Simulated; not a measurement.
# SnH+ (triplet): trial inputs and their diagnosis

2 inputs are run for SnH+ (triplet) as typed; the log has to tell whether the result can be used and what must change.

The runs use an electronic-structure code, Gaussian basis; the settings change from run to run.

6 further runs of the same task are left out: 3 that didn't finish, 3 set aside as unsound or not needed. Runs told in other sessions of the task aren't counted.

### 1 What is computed

The geometry is a PBE0/def2-TZVP stationary point (not a proven minimum). No spin-orbit coupling is included. Elements past krypton take def2 core potentials.

2 atoms, charge 1, spin multiplicity 3.

Atoms are counted from 1 here; the program's logs count them from 0.

Bond lengths: Sn1–H2 1.881 Å.

### 2 Input 1

in.yaml reads:

```yaml
crystal:
  periodic: [false, false, false]
  atoms:
    - {symbol: Sn, position_ang: [0.000000, 0.000000, 0.000000]}
    - {symbol: H, position_ang: [0.000000, 0.000000, 1.881400]}
basis:
  gaussian: {orbitals: def2-SVP, fitting: {mean_field: def2-universal-jkfit}}
total_charge: 1
magnetization: {spin_polarized: false, initial_magnetization: 2}
correlation: {method: ccsd_t, frozen_orbitals: {Sn: 9}}
scf: {lower_state_search: full}
```

Launch:

```sh
> dft run in.yaml --threads 1 --pin off --events-out ev --progress --plain --max-ram 2393MiB
```

Standard output:

```text
Functional definition: HF
  name "HF"
  cite "Fock, Z. Phys. 61, 126 (1930) doi:10.1007/BF01340294"
  parent pbe
  exchange = exact_x
  correlation = 0
Error: "frozen_orbitals" has no count for H
```

It took 0.03 s on 1 thread of Arm Neoverse V2, shared host.

**Diagnosis.** The run was refused. The frozen-orbital counts are incomplete or too large. Fix: leave frozen_orbitals out, or give each element a count that its core has.

### 3 Input 2

in.yaml reads:

```yaml
crystal:
  periodic: [false, false, false]
  atoms:
    - {symbol: Sn, position_ang: [0.000000, 0.000000, 0.000000]}
    - {symbol: H, position_ang: [0.000000, 0.000000, 3.555282]}
basis:
  gaussian: {orbitals: def2-SVP}
total_charge: 1
magnetization: {spin_polarized: false, initial_magnetization: 2}
hamiltonian: {pseudopotentials: {relativity: none}}
correlation: {active_space: {window: {electrons: 2, orbitals: 5}}}
accuracy: high
```

Launched as before.

Standard output:

```text
Functional definition: HF
  name "HF"
  cite "Fock, Z. Phys. 61, 126 (1930) doi:10.1007/BF01340294"
  parent pbe
  exchange = exact_x
  correlation = 0
658 factors; integrals over basis functions are off by at most 3.1e-9 eV
mean field evaluation 1: about -5811.1275 eV, gradient 6.1e0 eV
mean field evaluation 2: about -5811.1389 eV, gradient 6.1e0 eV
mean field evaluation 4: about -5811.8309 eV, gradient 7.0e-1 eV
mean field evaluation 8: about -5811.8409 eV, gradient 3.9e-2 eV
mean field evaluation 16: about -5811.6261 eV, gradient 3.9e0 eV
mean field evaluation 32: about -5811.7454 eV, gradient 1.8e-8 eV
mean field evaluation 64: about -5811.8402 eV, gradient 1.5e-1 eV
mean field -5811.84093990 eV, -213.5812151340 hartree, gradient 1.6e-8 eV, S^2 2.000000; 7 other end points of the search recorded, 0 dependent functions left out
reference -5811.84093990 eV, -213.5812151340 hartree; 12, 10 occupied and 19, 21 virtual orbitals, 658 factors
state -5811.84204689 eV, -213.5812558154 hartree
Total energy: -5811.84204689 eV, -213.5812558154 hartree
```

Run time: 6.5 s. Hardware: 1 thread of Arm Neoverse V2, shared host.

What is wrong: The run converged, which proves nothing about the input. The coordinates are scaled by the bohr-ångström factor. The shortest distance is 3.56 Å, against 1.88 Å in the geometry of step 1. Its energy belongs to another geometry. To mend it, restore the coordinates in ångström.

### 4 Summary

| input | level | ended | cause | time |
| --- | --- | --- | --- | --- |
| 1 | CCSD(T) on ROHF/def2-SVP | refused | the frozen-orbital counts are incomplete or too large | 0.03 s |
| 2 | CASSCF(2,5)/def2-SVP | converged | the coordinates are scaled by the bohr-ångström factor | 6.5 s |

1 refused, 1 converged. The input that converges on a wrong geometry or spin is the dangerous one: no error points at it, so geometry and ⟨S²⟩ have to be checked.
